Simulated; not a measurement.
# GaH2 (doublet): one geometry, many settings at angle H2–Ga1–H3 = 143.2°

What do other methods and options give for GaH2 (doublet) at this geometry, and how long do they take?

The runs use an electronic-structure code, Gaussian basis; the settings change from run to run.

16 further runs of the same task are left out: 11 that didn't finish, 5 set aside as unsound or not needed.

## 1. The geometry

The geometry derives from a PBE0/def2-TZVP stationary point (not a proven minimum). One angle is set to the value named; bond lengths are kept. No spin-orbit coupling is included. The filled d shell of Ga may be among the frozen orbitals whatever the setting's name suggests; the logs give the count.

3 atoms, charge 0, spin multiplicity 2.

Atoms are counted from 1 here; the program's logs count them from 0.

Bond lengths: Ga1–H2 1.593 Å, Ga1–H3 1.593 Å. Angles: H2–Ga1–H3 143.2°.

## 2. HF/cc-pVDZ

File in.yaml:

```yaml
crystal:
  periodic: [false, false, false]
  atoms:
    - {symbol: Ga, position_ang: [0.000000, -0.014133, 0.000000]}
    - {symbol: H, position_ang: [0.000000, 0.488810, -1.511901]}
    - {symbol: H, position_ang: [0.000000, 0.488810, 1.511901]}
basis:
  gaussian: {orbitals: cc-pVDZ, fitting: {mean_field: def2-universal-jkfit}}
magnetization: {spin_polarized: true, initial_magnetization: 1}
hamiltonian: {xc: hf}
scf: {lower_state_search: full}
output: {orbitals: {seedname: orbitals}}
```

Started as:

```bash
dft run in.yaml --threads 1 --pin off --events-out ev --progress --plain --max-ram 2393MiB
```

The program printed:

```text
Functional definition: HF
  name "HF"
  cite "Fock, Z. Phys. 61, 126 (1930) doi:10.1007/BF01340294"
  parent pbe
  exchange = exact_x
  correlation = 0
302 factors; integrals over basis functions are off by at most 4.1e-1 eV
mean field evaluation 1: about -52362.7633 eV, gradient 5.8e0 eV
mean field evaluation 2: about -52363.2406 eV, gradient 2.2e0 eV
mean field evaluation 4: about -52363.3587 eV, gradient 3.9e-1 eV
mean field evaluation 8: about -52362.6932 eV, gradient 3.2e0 eV
mean field evaluation 16: about -52362.2458 eV, gradient 9.9e-1 eV
mean field evaluation 32: about -52363.3506 eV, gradient 5.8e-1 eV
mean field -52363.36592728 eV, -1924.3182046635 hartree, gradient 2.4e-5 eV, S^2 0.753522; 2 other end points of the search recorded, 0 dependent functions left out
reference -52363.36592728 eV, -1924.3182046635 hartree; 17, 16 occupied and 20, 21 virtual orbitals, 302 factors
Total energy: -52363.36592728 eV, -1924.3182046635 hartree
```

Run time: 0.3 s. Hardware: 1 thread of Arm Neoverse V2, shared host.

From the report: ⟨S²⟩ of the determinant 0.754 (pure doublet: 0.75).

## 3. CCSD(T) on ROHF/def2-SVPD

File in.yaml:

```yaml
crystal:
  periodic: [false, false, false]
  atoms:
    - {symbol: Ga, position_ang: [0.000000, -0.014133, 0.000000]}
    - {symbol: H, position_ang: [0.000000, 0.488810, -1.511901]}
    - {symbol: H, position_ang: [0.000000, 0.488810, 1.511901]}
basis:
  gaussian: {orbitals: def2-SVPD, point_charges: [{charge: 1.00, position_ang: [2.664, -0.413, 0.564]}]}
magnetization: {spin_polarized: false, initial_magnetization: 1}
correlation: {method: ccsd_t, electrons: valence}
```

The command is unchanged.

The program printed:

```text
Functional definition: HF
  name "HF"
  cite "Fock, Z. Phys. 61, 126 (1930) doi:10.1007/BF01340294"
  parent pbe
  exchange = exact_x
  correlation = 0
525 factors; integrals over basis functions are off by at most 1.5e-3 eV
mean field evaluation 1: about -52358.3325 eV, gradient 1.0e1 eV
mean field evaluation 2: about -52358.3383 eV, gradient 1.0e1 eV
mean field evaluation 4: about -52358.9549 eV, gradient 1.9e0 eV
mean field evaluation 8: about -52358.9665 eV, gradient 1.8e-3 eV
mean field evaluation 16: about -52358.9503 eV, gradient 1.9e0 eV
mean field evaluation 32: about -52356.7954 eV, gradient 2.0e-2 eV
mean field -52358.96653231 eV, -1924.1565298800 hartree, gradient 2.6e-6 eV, S^2 0.750000; 1 other end points of the search recorded, 0 dependent functions left out
determinant -52358.96653231 eV, -1924.1565298800 hartree, with singles and doubles -52364.72801336 eV, -1924.3682604036 hartree
determinant -52356.79539042 eV, -1924.0767418875 hartree, with singles and doubles -52362.80404734 eV, -1924.2975559564 hartree
9 core orbitals not correlated: weight in the atoms' cores, before any rotation towards them, 1.000 or more for the frozen orbitals, at most 0.000 for the correlated occupied ones
reference -52358.96653231 eV, -1924.1565298800 hartree; 8, 7 occupied and 37, 38 virtual orbitals, 525 factors
second order -5.60303685 eV of doubles, -0.00866539 eV of singles
cycle   1  -5.73691905 eV  change   -1.2e-1 eV  update   2.3e-2
cycle   2  -5.75528505 eV  change   -1.8e-2 eV  update   6.9e-3
cycle   3  -5.75520484 eV  change    8.0e-5 eV  update   3.1e-3
cycle   4  -5.75887863 eV  change   -3.7e-3 eV  update   1.1e-3
cycle   5  -5.75855582 eV  change    3.2e-4 eV  update   4.0e-4
cycle   6  -5.75877667 eV  change   -2.2e-4 eV  update   1.3e-4
cycle   7  -5.75881351 eV  change   -3.7e-5 eV  update   4.9e-5
cycle   8  -5.75879737 eV  change    1.6e-5 eV  update   1.9e-5
cycle   9  -5.75880379 eV  change   -6.4e-6 eV  update   8.8e-6
perturbative correction -0.17778426 eV, -0.0065334512 hartree
Total energy: -52364.90312036 eV, -1924.3746954669 hartree
```

Wall time 2.3 s (1 thread of Arm Neoverse V2, shared host).

From the report: correlation -5.9366 eV; T1 0.015; largest double amplitude 0.05.

## 4. MP2 on UHF/aug-cc-pVDZ

File in.yaml:

```yaml
crystal:
  periodic: [false, false, false]
  atoms:
    - {symbol: Ga, position_ang: [0.000000, -0.014133, 0.000000]}
    - {symbol: H, position_ang: [0.000000, 0.488810, -1.511901]}
    - {symbol: H, position_ang: [0.000000, 0.488810, 1.511901]}
basis:
  gaussian: {orbitals: aug-cc-pVDZ}
magnetization: {spin_polarized: true, initial_magnetization: 1}
correlation: {method: mp2, electrons: outside_noble_gas}
```

Launched as before.

The program printed:

```text
Functional definition: HF
  name "HF"
  cite "Fock, Z. Phys. 61, 126 (1930) doi:10.1007/BF01340294"
  parent pbe
  exchange = exact_x
  correlation = 0
576 factors; integrals over basis functions are off by at most 5.0e-4 eV
mean field evaluation 1: about -52362.7055 eV, gradient 5.9e0 eV
mean field evaluation 2: about -52362.7066 eV, gradient 5.9e0 eV
mean field evaluation 4: about -52363.3738 eV, gradient 7.8e-1 eV
mean field evaluation 8: about -52363.3998 eV, gradient 4.1e-3 eV
mean field evaluation 16: about -52363.2934 eV, gradient 1.4e0 eV
mean field -52363.39982363 eV, -1924.3194503314 hartree, gradient 2.7e-6 eV, S^2 0.754518; 2 other end points of the search recorded, 0 dependent functions left out
14 core orbitals not correlated: weight in the atoms' cores, before any rotation towards them, 0.999 or more for the frozen orbitals, at most 0.001 for the correlated occupied ones
reference -52363.39982363 eV, -1924.3194503314 hartree; 3, 2 occupied and 37, 38 virtual orbitals, 576 factors
second order -1.59247827 eV of doubles, -0.00000000 eV of singles
Total energy: -52364.99230190 eV, -1924.3779728283 hartree
```

Wall time 0.63 s (1 thread of Arm Neoverse V2, shared host).

From the report: ⟨S²⟩ of the determinant 0.755 (pure doublet: 0.75).

## 5. CISDT/6-31G

File in.yaml:

```yaml
crystal:
  periodic: [false, false, false]
  atoms:
    - {symbol: Ga, position_ang: [0.000000, -0.014133, 0.000000]}
    - {symbol: H, position_ang: [0.000000, 0.488810, -1.511901]}
    - {symbol: H, position_ang: [0.000000, 0.488810, 1.511901]}
basis:
  gaussian: {orbitals: 6-31G}
magnetization: {spin_polarized: false, initial_magnetization: 1}
correlation: {active_space: {ras: {orbitals: [2, 1, 16], electrons: 5, max_holes: 3, max_particles: 3}, fixed_orbitals: true}}
accuracy: high
scf: {lower_state_search: off}
```

Launched as before.

The program printed:

```text
Functional definition: HF
  name "HF"
  cite "Fock, Z. Phys. 61, 126 (1930) doi:10.1007/BF01340294"
  parent pbe
  exchange = exact_x
  correlation = 0
these checks for a lower state are left out or cut short: stability, starts, cluster_reference, orbital_swaps, neighbouring_geometries, increment
516 factors; integrals over basis functions are off by at most 3.5e-9 eV
mean field evaluation 1: about -52354.5616 eV, gradient 6.7e0 eV
mean field evaluation 2: about -52354.5791 eV, gradient 6.7e0 eV
mean field evaluation 4: about -52355.0568 eV, gradient 1.4e0 eV
mean field evaluation 8: about -52355.0677 eV, gradient 5.8e-4 eV
mean field -52355.06772795 eV, -1924.0132514627 hartree, gradient 2.1e-8 eV, S^2 0.750000; 0 other end points of the search recorded, 0 dependent functions left out
reference -52355.06772795 eV, -1924.0132514627 hartree; 17, 16 occupied and 16, 17 virtual orbitals, 516 factors
state -52356.34773383 eV, -1924.0602908113 hartree
Total energy: -52356.34773383 eV, -1924.0602908113 hartree
Checks for a lower state left out: stability, starts, cluster_reference, orbital_swaps, neighbouring_geometries, increment
```

Wall time 0.63 s (1 thread of Arm Neoverse V2, shared host).

From the report: 7,382 determinants.

## 6. CCSD(T)/6-31G

File in.yaml:

```yaml
crystal:
  periodic: [false, false, false]
  atoms:
    - {symbol: Ga, position_ang: [0.000000, -0.014133, 0.000000]}
    - {symbol: H, position_ang: [0.000000, 0.488810, -1.511901]}
    - {symbol: H, position_ang: [0.000000, 0.488810, 1.511901]}
basis:
  gaussian: {orbitals: 6-31G}
magnetization: {spin_polarized: false, initial_magnetization: 1}
hamiltonian: {xc: {name: PBE}, pseudopotentials: {relativity: none}}
correlation: {method: ccsd_t, electrons: outside_noble_gas, diis_vectors: 4}
output: {forces: true}
```

Launched as before.

The program printed:

```text
Functional definition: PBE
  name "PBE"
  cite "Perdew, Burke & Ernzerhof, Phys. Rev. Lett. 77, 3865 (1996) doi:10.1103/PhysRevLett.77.3865"
  parent pbe
  parameter kappa = 0.804
  parameter beta = 0.06672455060314922
  exchange = pbe_x(kappa = kappa, mu = beta*pi^2/3)
  correlation = pbe_c(beta = beta)
316 factors; integrals over basis functions are off by at most 5.7e-4 eV
mean field evaluation 1: about -52390.0452 eV, gradient 1.7e1 eV
mean field evaluation 2: about -52390.0418 eV, gradient 1.7e1 eV
mean field evaluation 4: about -52390.6542 eV, gradient 2.2e0 eV
mean field evaluation 8: about -52390.6653 eV, gradient 3.0e-3 eV
mean field evaluation 16: about -52389.7970 eV, gradient 9.9e-2 eV
mean field evaluation 32: about -52390.5872 eV, gradient 1.2e0 eV
mean field -52390.66530483 eV, -1925.3214382841 hartree, gradient 2.1e-6 eV, S^2 0.750000; 6 other end points of the search recorded, 0 dependent functions left out
mean field evaluation 64: about -52354.9875 eV, gradient 9.9e-1 eV
14 core orbitals not correlated: weight in the atoms' cores, before any rotation towards them, 0.991 or more for the frozen orbitals, at most 0.002 for the correlated occupied ones
reference -52354.64394760 eV, -1923.9976778220 hartree; 3, 2 occupied and 16, 17 virtual orbitals, 316 factors
second order -0.96257663 eV of doubles, -0.19987821 eV of singles
cycle   1  -1.40290862 eV  change   -2.4e-1 eV  update   4.5e-2
cycle   2  -1.52109520 eV  change   -1.2e-1 eV  update   1.8e-2
cycle   3  -1.52571881 eV  change   -4.6e-3 eV  update   4.2e-3
cycle   4  -1.52672198 eV  change   -1.0e-3 eV  update   1.4e-3
cycle   5  -1.52656908 eV  change    1.5e-4 eV  update   6.6e-4
cycle   6  -1.52658039 eV  change   -1.1e-5 eV  update   2.8e-4
cycle   7  -1.52660218 eV  change   -2.2e-5 eV  update   1.1e-4
cycle   8  -1.52659308 eV  change    9.1e-6 eV  update   2.5e-5
cycle   9  -1.52657798 eV  change    1.5e-5 eV  update   9.7e-6
cycle  10  -1.52657179 eV  change    6.2e-6 eV  update   3.2e-6
cycle  11  -1.52657035 eV  change    1.4e-6 eV  update   1.1e-6
cycle  12  -1.52657034 eV  change    1.8e-8 eV  update   4.2e-7
perturbative correction -0.01856507 eV, -0.0006822539 hartree
the calculation of the forces begins
Total energy: -52356.18908301 eV, -1924.0544605009 hartree
Atom 0 at     0.000000    -0.014133     0.000000 Å, force    -0.000000    -1.273161    -0.000000 eV/Å
Atom 1 at     0.000000     0.488810    -1.511901 Å, force     0.000000     0.636581    -0.095319 eV/Å
Atom 2 at     0.000000     0.488810     1.511901 Å, force     0.000000     0.636581     0.095319 eV/Å
Dipole moment:     0.000000     0.140648    -0.000000 e Å
```

It took 2.6 s on 1 thread of Arm Neoverse V2, shared host.

From the report: correlation -1.5451 eV; T1 0.032; largest double amplitude 0.05. The orbitals are Kohn-Sham ones, so correlation energy and T1 don't compare with those on Hartree-Fock orbitals.

## 7. CISD/def2-SVP

File in.yaml:

```yaml
crystal:
  periodic: [false, false, false]
  atoms:
    - {symbol: Ga, position_ang: [0.000000, -0.014133, 0.000000]}
    - {symbol: H, position_ang: [0.000000, 0.488810, -1.511901]}
    - {symbol: H, position_ang: [0.000000, 0.488810, 1.511901]}
basis:
  gaussian: {orbitals: def2-SVP}
magnetization: {spin_polarized: false, initial_magnetization: 1}
correlation: {active_space: {ras: {orbitals: [16, 1, 25], electrons: 33, max_holes: 2, max_particles: 2}, fixed_orbitals: true}}
accuracy: high
```

Launched as before.

The program printed:

```text
Functional definition: HF
  name "HF"
  cite "Fock, Z. Phys. 61, 126 (1930) doi:10.1007/BF01340294"
  parent pbe
  exchange = exact_x
  correlation = 0
746 factors; integrals over basis functions are off by at most 4.0e-9 eV
mean field evaluation 1: about -52356.9219 eV, gradient 7.6e0 eV
mean field evaluation 2: about -52356.9336 eV, gradient 7.6e0 eV
mean field evaluation 4: about -52357.4560 eV, gradient 1.7e0 eV
mean field evaluation 8: about -52357.4693 eV, gradient 4.1e-4 eV
mean field evaluation 16: about -52357.4668 eV, gradient 2.6e-1 eV
mean field -52357.46926149 eV, -1924.1015061926 hartree, gradient 6.1e-8 eV, S^2 0.750000; 2 other end points of the search recorded, 0 dependent functions left out
reference -52357.46926149 eV, -1924.1015061926 hartree; 17, 16 occupied and 25, 26 virtual orbitals, 746 factors
state -52363.62386674 eV, -1924.3276837635 hartree
Total energy: -52363.62386674 eV, -1924.3276837635 hartree
```

Wall time 43 s (1 thread of Arm Neoverse V2, shared host); peak memory 0.27 GiB.

From the report: 105,779 determinants.

## 8. The runs in one table

Where basis and cores are those of an earlier FCI/aug-cc-pVDZ run (-52365.5754 eV), and the state is the same kind, the miss against it is given.

| level | correlated | functions | energy (eV) | from FCI (meV) | time |
| --- | --- | --- | --- | --- | --- |
| HF/cc-pVDZ |  | 37 | -52363.3659 |  | 0.3 s |
| CCSD(T) on ROHF/def2-SVPD (beside a point charge) | valence | 54 | -52364.9031 |  | 2.3 s |
| MP2 on UHF/aug-cc-pVDZ | outside noble gas | 54 | -52364.9923 | 583.1 | 0.63 s |
| CISDT/6-31G | outside noble gas | 33 | -52356.3477 |  | 0.63 s |
| CCSD(T)/6-31G (on PBE orbitals) | outside noble gas | 33 | -52356.1891 |  | 2.6 s |
| CISD/def2-SVP | all | 42 | -52363.6239 |  | 43 s |

## 9. Outcome

```
quantity                value
    runs                    6
quickest    HF/cc-pVDZ, 0.3 s
 slowest  CISD/def2-SVP, 43 s
```

What this shows: Total energies in different bases, with other cores or another treatment of relativity can't be set against each other. CISD/def2-SVP took 143 times as long as HF/cc-pVDZ; the jobs differ in more than the method.
